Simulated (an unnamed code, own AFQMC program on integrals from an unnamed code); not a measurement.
# SiGeH− (singlet): quantum Monte Carlo beside coupled cluster, aug-cc-pVDZ

Aim: compute SiGeH− (singlet) with auxiliary-field quantum Monte Carlo on the same integrals as coupled cluster, and set the energies side by side.

Program: unnamed code, Gaussian basis, and an in-house AFQMC program on its integrals; all values are calculated. Level of theory: aug-cc-pVDZ, frozen cores. These are calculated values, not measurements.

To be run: PBE (unrestricted); CCSD(T) on RHF; CCSDT(Q) on RHF; r2SCAN (unrestricted); CCSD(T) on RHF; PBE0 (unrestricted); CCSD(T) on RHF; B3LYP (unrestricted); PBE (unrestricted); r2SCAN (unrestricted); wB97M-V (unrestricted); PBE0 (unrestricted); B3LYP (unrestricted); B2PLYP (unrestricted); wB97M-V (unrestricted); B2PLYP (unrestricted); Phaseless AFQMC, CISD trial on RHF; UHF; CCSD(T) on UHF; CCSDT(Q) on UHF; Phaseless AFQMC, CISD trial on UHF.

10 further runs of the same task are left out: 1 that didn't finish, 9 set aside as unsound or not needed.

### Step 1. The geometry

The geometry is a PBE0/def2-TZVP stationary point (not a proven minimum) of the parent state, kept for this charge and spin. No spin-orbit coupling is included. The filled d shell of Ge may be among the frozen orbitals whatever the setting's name suggests; the logs give the count.

3 atoms, charge -1, spin multiplicity 1.

Atoms are counted from 1 here; the program's logs count them from 0.

Bond lengths: Si1–Ge2 2.296 Å, Si1–H3 1.673 Å, Ge2–H3 1.819 Å. Angles: Ge2–Si1–H3 51.7°, Si1–Ge2–H3 46.2°, Si1–H3–Ge2 82.1°.

### Step 2. PBE (unrestricted)

File in.yaml:

```yaml
crystal:
  periodic: [false, false, false]
  atoms:
    - {symbol: Si, position_ang: [0.000000, -0.036792, 1.649022]}
    - {symbol: Ge, position_ang: [0.000000, -0.003695, -0.646339]}
    - {symbol: H, position_ang: [0.000000, 1.291472, 0.631435]}
basis:
  gaussian: {orbitals: aug-cc-pVDZ}
total_charge: -1
magnetization: {spin_polarized: true, initial_magnetization: 0}
hamiltonian: {xc: {name: PBE}}
output: {orbitals: {seedname: orbitals}}
```

Command:

```
$ dft run in.yaml --threads 1 --pin off --events-out ev --progress --plain --max-ram 5632MiB --backend cpu
```

Log:

```text
Functional definition: PBE
  name "PBE"
  cite "Perdew, Burke & Ernzerhof, Phys. Rev. Lett. 77, 3865 (1996) doi:10.1103/PhysRevLett.77.3865"
  parent pbe
  parameter kappa = 0.804
  parameter beta = 0.06672455060314922
  exchange = pbe_x(kappa = kappa, mu = beta*pi^2/3)
  correlation = pbe_c(beta = beta)
822 factors; their error is unknown
mean field evaluation 1: about -64398.1961 eV, gradient 8.5e0 eV
mean field evaluation 2: about -64396.5594 eV, gradient 1.5e1 eV
mean field evaluation 4: about -64398.5765 eV, gradient 1.8e0 eV
mean field evaluation 8: about -64398.6082 eV, gradient 2.8e-2 eV
mean field evaluation 16: about -64397.7040 eV, gradient 3.2e0 eV
mean field -64398.55535111 eV, -2366.6032582447 hartree, gradient 5.8e-5 eV, S^2 0.000000; 1 other end points of the search recorded, 0 dependent functions left out
reference -64398.55538529 eV, -2366.6032595006 hartree; 24, 24 occupied and 48, 48 virtual orbitals, 822 factors
Total energy: -64398.55538529 eV, -2366.6032595006 hartree
```

Run time: 1.8 s. Hardware: 1 thread of AMD EPYC 7R13 (Zen 3), shared host; peak memory 1.6 GiB.

From the report: ⟨S²⟩ of the determinant 0.000 (pure singlet: 0.00).

### Step 3. CCSD(T) on RHF

Changes to in.yaml since step 2:

```diff
@@ -9,4 +9,3 @@
 total_charge: -1
-magnetization: {spin_polarized: true, initial_magnetization: 0}
-hamiltonian: {xc: {name: PBE}}
-output: {orbitals: {seedname: orbitals}}
+magnetization: {spin_polarized: false}
+correlation: {method: ccsd_t, electrons: outside_noble_gas, hamiltonian_folder: ham}
```

Command:

```
$ dft run in.yaml --threads 1 --pin off --events-out ev --progress --plain --max-ram 16896MiB --backend cuda --devices 0, --max-vram 18GiB
```

Log, shortened:

```text
Functional definition: HF
  name "HF"
  cite "Fock, Z. Phys. 61, 126 (1930) doi:10.1007/BF01340294"
  parent pbe
[...]
773 factors; integrals over basis functions are off by at most 9.2e-4 eV
[...]
mean field -64349.77375598 eV, -2364.8105676888 hartree, gradient 7.6e-6 eV, S^2 0.000000; 2 other end points of the search recorded, 0 dependent functions left out; unrestricted orbitals would lower it
19 core orbitals not correlated: weight in the atoms' cores, before any rotation towards them, 1.000 or more for the frozen orbitals, at most 0.000 for the correlated occupied ones
reference -64349.77375598 eV, -2364.8105676888 hartree; 5, 5 occupied and 48, 48 virtual orbitals, 773 factors
second order -5.42752333 eV of doubles, -0.00000000 eV of singles
cycle   1  -5.78538037 eV  change   -3.6e-1 eV  update   9.2e-2
[...]
cycle  11  -6.07788035 eV  change   -3.1e-6 eV  update   5.7e-6
perturbative correction -0.38805735 eV, -0.0142608444 hartree
Total energy: -64356.23969367 eV, -2365.0481865163 hartree
```

Run time: 2.4 s. Hardware: 1 × NVIDIA H100 80GB HBM3 with 1 thread of AMD EPYC 7R13 (Zen 3), shared host; peak host memory 1.6 GiB.

From the report: correlation -6.4659 eV; T1 0.021; largest double amplitude 0.09.

This run also writes the integrals to the folder ham.

### Step 4. CCSDT(Q) on RHF

Changes to in.yaml since step 3:

```diff
@@ -10,2 +10,2 @@
 magnetization: {spin_polarized: false}
-correlation: {method: ccsd_t, electrons: outside_noble_gas, hamiltonian_folder: ham}
+correlation: {method: ccsdt_q, electrons: outside_noble_gas}
```

The command is unchanged.

Log, shortened:

```text
Functional definition: HF
  name "HF"
  cite "Fock, Z. Phys. 61, 126 (1930) doi:10.1007/BF01340294"
  parent pbe
[...]
1295 factors; integrals over basis functions are off by at most 2.1e-7 eV
[...]
mean field -64349.77380475 eV, -2364.8105694812 hartree, gradient 1.0e-6 eV, S^2 0.000000; 1 other end points of the search recorded, 0 dependent functions left out; unrestricted orbitals would lower it
[...]
19 core orbitals not correlated: weight in the atoms' cores, before any rotation towards them, 1.000 or more for the frozen orbitals, at most 0.000 for the correlated occupied ones
reference -64349.77380475 eV, -2364.8105694812 hartree; 5, 5 occupied and 48, 48 virtual orbitals, 1295 factors
second order -5.42753090 eV of doubles, -0.00000000 eV of singles
cycle   1  -5.78537566 eV  change   -3.6e-1 eV  update   1.2e-1
[...]
cycle  18  -6.49048163 eV  change    7.5e-7 eV  update   5.8e-7
perturbative correction -0.04063687 eV, -0.0014933774 hartree
Total energy: -64356.30492324 eV, -2365.0505836590 hartree
```

Run time: 2.8 s. Hardware: 1 × NVIDIA H100 80GB HBM3 with 1 thread of AMD EPYC 7R13 (Zen 3), shared host; peak host memory 1.6 GiB.

From the report: correlation -6.5311 eV; T1 0.021; largest double amplitude 0.11.

### Step 5. r2SCAN (unrestricted)

Changes to in.yaml since step 4:

```diff
@@ -9,3 +9,3 @@
 total_charge: -1
-magnetization: {spin_polarized: false}
-correlation: {method: ccsdt_q, electrons: outside_noble_gas}
+magnetization: {spin_polarized: true, initial_magnetization: 0}
+hamiltonian: {xc: {name: r2SCAN}}
```

Command:

```
$ dft run in.yaml --threads 1 --pin off --events-out ev --progress --plain --max-ram 5632MiB --backend cpu
```

Log:

```text
Functional definition: r2SCAN
  name "r2SCAN"
  cite "Furness, Kaplan, Ning, Perdew & Sun, J. Phys. Chem. Lett. 11, 8208 (2020) doi:10.1021/acs.jpclett.0c02405"
  cite "Furness, Kaplan, Ning, Perdew & Sun, J. Phys. Chem. Lett. 11, 9248 (2020) doi:10.1021/acs.jpclett.0c03077"
  parent r2scan
  parameter k0 = 0.174
  parameter k1 = 0.065
  parameter a1 = 4.9479
  exchange = r2scan_x(k0 = k0, k1 = k1, a1 = a1)
  correlation = r2scan_c
822 factors; their error is unknown
mean field evaluation 1: about -64409.6928 eV, gradient 6.8e0 eV
mean field evaluation 2: about -64409.3539 eV, gradient 8.3e0 eV
mean field evaluation 4: about -64409.9232 eV, gradient 1.3e0 eV
mean field evaluation 8: about -64409.8866 eV, gradient 1.2e-2 eV
mean field evaluation 16: about -64409.7406 eV, gradient 1.1e0 eV
mean field -64409.88665157 eV, -2367.0196758559 hartree, gradient 1.3e-5 eV, S^2 0.000000; 3 other end points of the search recorded, 0 dependent functions left out
reference -64409.88670643 eV, -2367.0196778720 hartree; 24, 24 occupied and 48, 48 virtual orbitals, 822 factors
Total energy: -64409.88670643 eV, -2367.0196778720 hartree
```

Wall time 4.9 s (1 thread of AMD EPYC 7R13 (Zen 3), shared host); peak memory 1.6 GiB.

From the report: ⟨S²⟩ of the determinant 0.000 (pure singlet: 0.00).

### Step 6. CCSD(T) on RHF

Changes to in.yaml since step 5:

```diff
@@ -7,5 +7,5 @@
 basis:
-  gaussian: {orbitals: aug-cc-pVDZ}
+  gaussian: {orbitals: "def2-TZVPPD.json"}
 total_charge: -1
-magnetization: {spin_polarized: true, initial_magnetization: 0}
-hamiltonian: {xc: {name: r2SCAN}}
+magnetization: {spin_polarized: false}
+correlation: {method: ccsd_t, electrons: outside_noble_gas}
```

Command:

```
$ dft run in.yaml --threads 1 --pin off --events-out ev --progress --plain --max-ram 16896MiB --backend cuda --devices 0, --max-vram 18GiB
```

Log, shortened:

```text
Functional definition: HF
  name "HF"
  cite "Fock, Z. Phys. 61, 126 (1930) doi:10.1007/BF01340294"
  parent pbe
[...]
719 factors; integrals over basis functions are off by at most 1.1e-3 eV
[...]
mean field -64350.57434375 eV, -2364.8399887468 hartree, gradient 1.7e-6 eV, S^2 0.000000; 0 other end points of the search recorded, 0 dependent functions left out; unrestricted orbitals would lower it
19 core orbitals not correlated: weight in the atoms' cores, before any rotation towards them, 1.000 or more for the frozen orbitals, at most 0.000 for the correlated occupied ones
reference -64350.57434375 eV, -2364.8399887468 hartree; 5, 5 occupied and 95, 95 virtual orbitals, 719 factors
second order -6.32755824 eV of doubles, -0.00000000 eV of singles
cycle   1  -6.59694495 eV  change   -2.7e-1 eV  update   9.2e-2
[...]
cycle  11  -6.90226885 eV  change   -3.2e-6 eV  update   4.7e-6
perturbative correction -0.49646398 eV, -0.0182447146 hartree
Total energy: -64357.97307657 eV, -2365.1118871630 hartree
```

Run time: 2.6 s. Hardware: 1 × NVIDIA H100 80GB HBM3 with 1 thread of AMD EPYC 7R13 (Zen 3), shared host; peak host memory 1.6 GiB.

From the report: correlation -7.3987 eV; T1 0.020; largest double amplitude 0.11.

### Step 7. PBE0 (unrestricted)

File in.yaml:

```yaml
crystal:
  periodic: [false, false, false]
  atoms:
    - {symbol: Si, position_ang: [0.000000, -0.036792, 1.649022]}
    - {symbol: Ge, position_ang: [0.000000, -0.003695, -0.646339]}
    - {symbol: H, position_ang: [0.000000, 1.291472, 0.631435]}
basis:
  gaussian: {orbitals: aug-cc-pVDZ}
total_charge: -1
magnetization: {spin_polarized: true, initial_magnetization: 0}
hamiltonian: {xc: {name: PBE0}}
output: {orbitals: {seedname: orbitals}}
```

Command:

```
$ dft run in.yaml --threads 1 --pin off --events-out ev --progress --plain --max-ram 5632MiB --backend cpu
```

Log:

```text
Functional definition: PBE0
  name "PBE0"
  cite "Adamo & Barone, J. Chem. Phys. 110, 6158 (1999) doi:10.1063/1.478522"
  cite "Perdew, Burke & Ernzerhof, Phys. Rev. Lett. 77, 3865 (1996) doi:10.1103/PhysRevLett.77.3865"
  parent pbe
  parameter a = 0.25
  parameter kappa = 0.804
  parameter beta = 0.06672455060314922
  exchange = (1 - a)*pbe_x(kappa = kappa, mu = beta*pi^2/3) + a*exact_x
  correlation = pbe_c(beta = beta)
773 factors; integrals over basis functions are off by at most 9.2e-4 eV
mean field evaluation 1: about -64400.3925 eV, gradient 5.2e0 eV
mean field evaluation 2: about -64400.2083 eV, gradient 6.2e0 eV
mean field evaluation 4: about -64400.5304 eV, gradient 4.6e-1 eV
mean field evaluation 8: about -64400.5386 eV, gradient 2.2e-2 eV
mean field evaluation 16: about -64400.5386 eV, gradient 2.5e-5 eV
mean field -64400.53861396 eV, -2366.6761418101 hartree, gradient 2.5e-5 eV, S^2 0.000000; 2 other end points of the search recorded, 0 dependent functions left out
reference -64400.53864087 eV, -2366.6761427990 hartree; 24, 24 occupied and 48, 48 virtual orbitals, 773 factors
Total energy: -64400.53864087 eV, -2366.6761427990 hartree
```

It took 3.1 s on 1 thread of AMD EPYC 7R13 (Zen 3), shared host; peak memory 1.6 GiB.

From the report: ⟨S²⟩ of the determinant 0.000 (pure singlet: 0.00).

### Step 8. CCSD(T) on RHF

File in.yaml:

```yaml
crystal:
  periodic: [false, false, false]
  atoms:
    - {symbol: Si, position_ang: [0.000000, -0.036792, 1.649022]}
    - {symbol: Ge, position_ang: [0.000000, -0.003695, -0.646339]}
    - {symbol: H, position_ang: [0.000000, 1.291472, 0.631435]}
basis:
  gaussian: {orbitals: "def2-QZVPPD.json"}
total_charge: -1
magnetization: {spin_polarized: false}
correlation: {method: ccsd_t, electrons: outside_noble_gas}
```

Command:

```
$ dft run in.yaml --threads 1 --pin off --events-out ev --progress --plain --max-ram 16896MiB --backend cuda --devices 0, --max-vram 18GiB
```

Log, shortened:

```text
Functional definition: HF
  name "HF"
  cite "Fock, Z. Phys. 61, 126 (1930) doi:10.1007/BF01340294"
  parent pbe
[...]
1285 factors; integrals over basis functions are off by at most 9.9e-4 eV
[...]
mean field -64351.99755240 eV, -2364.8922907000 hartree, gradient 9.2e-6 eV, S^2 0.000000; 2 other end points of the search recorded, 0 dependent functions left out; unrestricted orbitals would lower it
19 core orbitals not correlated: weight in the atoms' cores, before any rotation towards them, 1.000 or more for the frozen orbitals, at most 0.000 for the correlated occupied ones
reference -64351.99755240 eV, -2364.8922907000 hartree; 5, 5 occupied and 180, 180 virtual orbitals, 1285 factors
second order -6.70371238 eV of doubles, -0.00000000 eV of singles
cycle   1  -6.85315019 eV  change   -1.5e-1 eV  update   9.4e-2
[...]
cycle  11  -7.16227398 eV  change   -3.6e-6 eV  update   5.8e-6
perturbative correction -0.53633608 eV, -0.0197099873 hartree
Total energy: -64359.69616246 eV, -2365.1752094014 hartree
```

It took 4.8 s on 1 × NVIDIA H100 80GB HBM3 with 1 thread of AMD EPYC 7R13 (Zen 3), shared host; peak host memory 1.6 GiB.

From the report: correlation -7.6986 eV; T1 0.021; largest double amplitude 0.09.

### Step 9. B3LYP (unrestricted)

Changes to in.yaml since step 8:

```diff
@@ -7,5 +7,5 @@
 basis:
-  gaussian: {orbitals: "def2-QZVPPD.json"}
+  gaussian: {orbitals: aug-cc-pVDZ}
 total_charge: -1
-magnetization: {spin_polarized: false}
-correlation: {method: ccsd_t, electrons: outside_noble_gas}
+magnetization: {spin_polarized: true, initial_magnetization: 0}
+hamiltonian: {xc: {name: B3LYP}}
```

Command:

```
$ dft run in.yaml --threads 1 --pin off --events-out ev --progress --plain --max-ram 5632MiB --backend cpu
```

Log, shortened:

```text
Functional definition: B3LYP
  name "B3LYP"
  cite "Stephens, Devlin, Chabalowski & Frisch, J. Phys. Chem. 98, 11623 (1994) doi:10.1021/j100096a001"
  cite "Becke, Phys. Rev. A 38, 3098 (1988) doi:10.1103/PhysRevA.38.3098"
  cite "Lee, Yang & Parr, Phys. Rev. B 37, 785 (1988) doi:10.1103/PhysRevB.37.785"
  cite "Vosko, Wilk & Nusair, Can. J. Phys. 58, 1200 (1980) doi:10.1139/p80-159"
[...]
773 factors; integrals over basis functions are off by at most 9.2e-4 eV
[...]
mean field -64412.82686021 eV, -2367.1277265307 hartree, gradient 3.2e-5 eV, S^2 0.000000; 2 other end points of the search recorded, 0 dependent functions left out
reference -64412.82703334 eV, -2367.1277328929 hartree; 24, 24 occupied and 48, 48 virtual orbitals, 773 factors
Total energy: -64412.82703334 eV, -2367.1277328929 hartree
```

Wall time 3.1 s (1 thread of AMD EPYC 7R13 (Zen 3), shared host); peak memory 1.6 GiB.

From the report: ⟨S²⟩ of the determinant 0.000 (pure singlet: 0.00).

### Step 10. PBE (unrestricted)

Changes to in.yaml since step 9:

```diff
@@ -7,5 +7,6 @@
 basis:
-  gaussian: {orbitals: aug-cc-pVDZ}
+  gaussian: {orbitals: def2-TZVPD}
 total_charge: -1
 magnetization: {spin_polarized: true, initial_magnetization: 0}
-hamiltonian: {xc: {name: B3LYP}}
+hamiltonian: {xc: {name: PBE}}
+output: {orbitals: {seedname: orbitals}}
```

The command is unchanged.

Log:

```text
Functional definition: PBE
  name "PBE"
  cite "Perdew, Burke & Ernzerhof, Phys. Rev. Lett. 77, 3865 (1996) doi:10.1103/PhysRevLett.77.3865"
  parent pbe
  parameter kappa = 0.804
  parameter beta = 0.06672455060314922
  exchange = pbe_x(kappa = kappa, mu = beta*pi^2/3)
  correlation = pbe_c(beta = beta)
699 factors; their error is unknown
mean field evaluation 1: about -64398.6777 eV, gradient 2.0e1 eV
mean field evaluation 2: about -64393.6742 eV, gradient 3.7e1 eV
mean field evaluation 4: about -64399.4291 eV, gradient 1.1e0 eV
mean field evaluation 8: about -64399.4324 eV, gradient 4.4e-2 eV
mean field evaluation 16: about -64398.5902 eV, gradient 3.6e0 eV
mean field -64399.43244124 eV, -2366.6354907126 hartree, gradient 2.5e-5 eV, S^2 0.000000; 2 other end points of the search recorded, 0 dependent functions left out
reference -64399.43247404 eV, -2366.6354919177 hartree; 24, 24 occupied and 82, 82 virtual orbitals, 699 factors
Total energy: -64399.43247404 eV, -2366.6354919177 hartree
```

It took 2.3 s on 1 thread of AMD EPYC 7R13 (Zen 3), shared host; peak memory 1.6 GiB.

From the report: ⟨S²⟩ of the determinant 0.000 (pure singlet: 0.00).

### Step 11. r2SCAN (unrestricted)

Changes to in.yaml since step 10:

```diff
@@ -10,3 +10,2 @@
 magnetization: {spin_polarized: true, initial_magnetization: 0}
-hamiltonian: {xc: {name: PBE}}
-output: {orbitals: {seedname: orbitals}}
+hamiltonian: {xc: {name: r2SCAN}}
```

Launched as before.

Log:

```text
Functional definition: r2SCAN
  name "r2SCAN"
  cite "Furness, Kaplan, Ning, Perdew & Sun, J. Phys. Chem. Lett. 11, 8208 (2020) doi:10.1021/acs.jpclett.0c02405"
  cite "Furness, Kaplan, Ning, Perdew & Sun, J. Phys. Chem. Lett. 11, 9248 (2020) doi:10.1021/acs.jpclett.0c03077"
  parent r2scan
  parameter k0 = 0.174
  parameter k1 = 0.065
  parameter a1 = 4.9479
  exchange = r2scan_x(k0 = k0, k1 = k1, a1 = a1)
  correlation = r2scan_c
699 factors; their error is unknown
mean field evaluation 1: about -64410.3928 eV, gradient 1.6e1 eV
mean field evaluation 2: about -64408.3245 eV, gradient 2.6e1 eV
mean field evaluation 4: about -64410.8215 eV, gradient 6.2e-1 eV
mean field evaluation 8: about -64410.8201 eV, gradient 1.3e-2 eV
mean field evaluation 16: about -64410.8201 eV, gradient 1.3e-4 eV
mean field -64410.82013518 eV, -2367.0539807461 hartree, gradient 1.3e-5 eV, S^2 0.000000; 2 other end points of the search recorded, 0 dependent functions left out
reference -64410.82015150 eV, -2367.0539813455 hartree; 24, 24 occupied and 82, 82 virtual orbitals, 699 factors
Total energy: -64410.82015150 eV, -2367.0539813455 hartree
```

Wall time 6.5 s (1 thread of AMD EPYC 7R13 (Zen 3), shared host); peak memory 1.6 GiB.

From the report: ⟨S²⟩ of the determinant 0.000 (pure singlet: 0.00).

### Step 12. wB97M-V (unrestricted)

Changes to in.yaml since step 11:

```diff
@@ -7,5 +7,6 @@
 basis:
-  gaussian: {orbitals: def2-TZVPD}
+  gaussian: {orbitals: aug-cc-pVDZ}
 total_charge: -1
 magnetization: {spin_polarized: true, initial_magnetization: 0}
-hamiltonian: {xc: {name: r2SCAN}}
+hamiltonian: {xc: {name: wB97M-V}}
+output: {orbitals: {seedname: orbitals}}
```

Same command.

Log, shortened:

```text
Functional definition: wB97M-V
  name "wB97M-V"
  cite "Mardirossian & Head-Gordon, J. Chem. Phys. 144, 214110 (2016) doi:10.1063/1.4952647"
  cite "Becke, J. Chem. Phys. 107, 8554 (1997) doi:10.1063/1.475007"
  cite "Vydrov & Van Voorhis, J. Chem. Phys. 133, 244103 (2010) doi:10.1063/1.3521275"
  # Of w^i u^j: cxij and so on, Table III.
[...]
  gx(w, u) = 1 - cx + cx01*u + cx10*w
  gss(w, u) = css00 + css04*u^4 + css10*w + css20*w^2 + css43*w^4*u^3
  gos(w, u) = cos00 + cos10*w + (cos20 + cos21*u)*w^2 + (cos60 + cos61*u)*w^6
[...]
      + integral(e_c_pw_mod_opposite_spin*gos(b97_w_opposite, b97_u_opposite)) + vv10(b, c)
773 factors; integrals over basis functions are off by at most 9.2e-4 eV
289 factors; integrals over basis functions are off by at most 1.9e-5 eV
[...]
mean field -64407.27195994 eV, -2366.9235877107 hartree, gradient 3.0e-5 eV, S^2 0.000000; 3 other end points of the search recorded, 0 dependent functions left out
reference -64407.27199301 eV, -2366.9235889262 hartree; 24, 24 occupied and 48, 48 virtual orbitals, 773 factors
Total energy: -64407.27199301 eV, -2366.9235889262 hartree
```

Wall time 12 s (1 thread of AMD EPYC 7R13 (Zen 3), shared host); peak memory 1.6 GiB.

From the report: ⟨S²⟩ of the determinant 0.000 (pure singlet: 0.00).

### Step 13. PBE0 (unrestricted)

Changes to in.yaml since step 12:

```diff
@@ -7,6 +7,6 @@
 basis:
-  gaussian: {orbitals: aug-cc-pVDZ}
+  gaussian: {orbitals: def2-TZVPD}
 total_charge: -1
 magnetization: {spin_polarized: true, initial_magnetization: 0}
-hamiltonian: {xc: {name: wB97M-V}}
+hamiltonian: {xc: {name: PBE0}}
 output: {orbitals: {seedname: orbitals}}
```

Launched as before.

Log:

```text
Functional definition: PBE0
  name "PBE0"
  cite "Adamo & Barone, J. Chem. Phys. 110, 6158 (1999) doi:10.1063/1.478522"
  cite "Perdew, Burke & Ernzerhof, Phys. Rev. Lett. 77, 3865 (1996) doi:10.1103/PhysRevLett.77.3865"
  parent pbe
  parameter a = 0.25
  parameter kappa = 0.804
  parameter beta = 0.06672455060314922
  exchange = (1 - a)*pbe_x(kappa = kappa, mu = beta*pi^2/3) + a*exact_x
  correlation = pbe_c(beta = beta)
773 factors; their error is unknown
mean field evaluation 1: about -64400.7686 eV, gradient 1.4e1 eV
mean field evaluation 2: about -64399.8821 eV, gradient 2.0e1 eV
mean field evaluation 4: about -64401.1219 eV, gradient 6.0e-1 eV
mean field evaluation 8: about -64401.3654 eV, gradient 1.1e-1 eV
mean field evaluation 16: about -64401.3655 eV, gradient 4.0e-5 eV
mean field -64401.36545768 eV, -2366.7065277565 hartree, gradient 1.0e-5 eV, S^2 0.000000; 3 other end points of the search recorded, 0 dependent functions left out
reference -64401.36548232 eV, -2366.7065286617 hartree; 24, 24 occupied and 82, 82 virtual orbitals, 773 factors
Total energy: -64401.36548232 eV, -2366.7065286617 hartree
```

It took 4.2 s on 1 thread of AMD EPYC 7R13 (Zen 3), shared host; peak memory 1.6 GiB.

From the report: ⟨S²⟩ of the determinant 0.000 (pure singlet: 0.00).

(Part 1 of 2 ends here.)
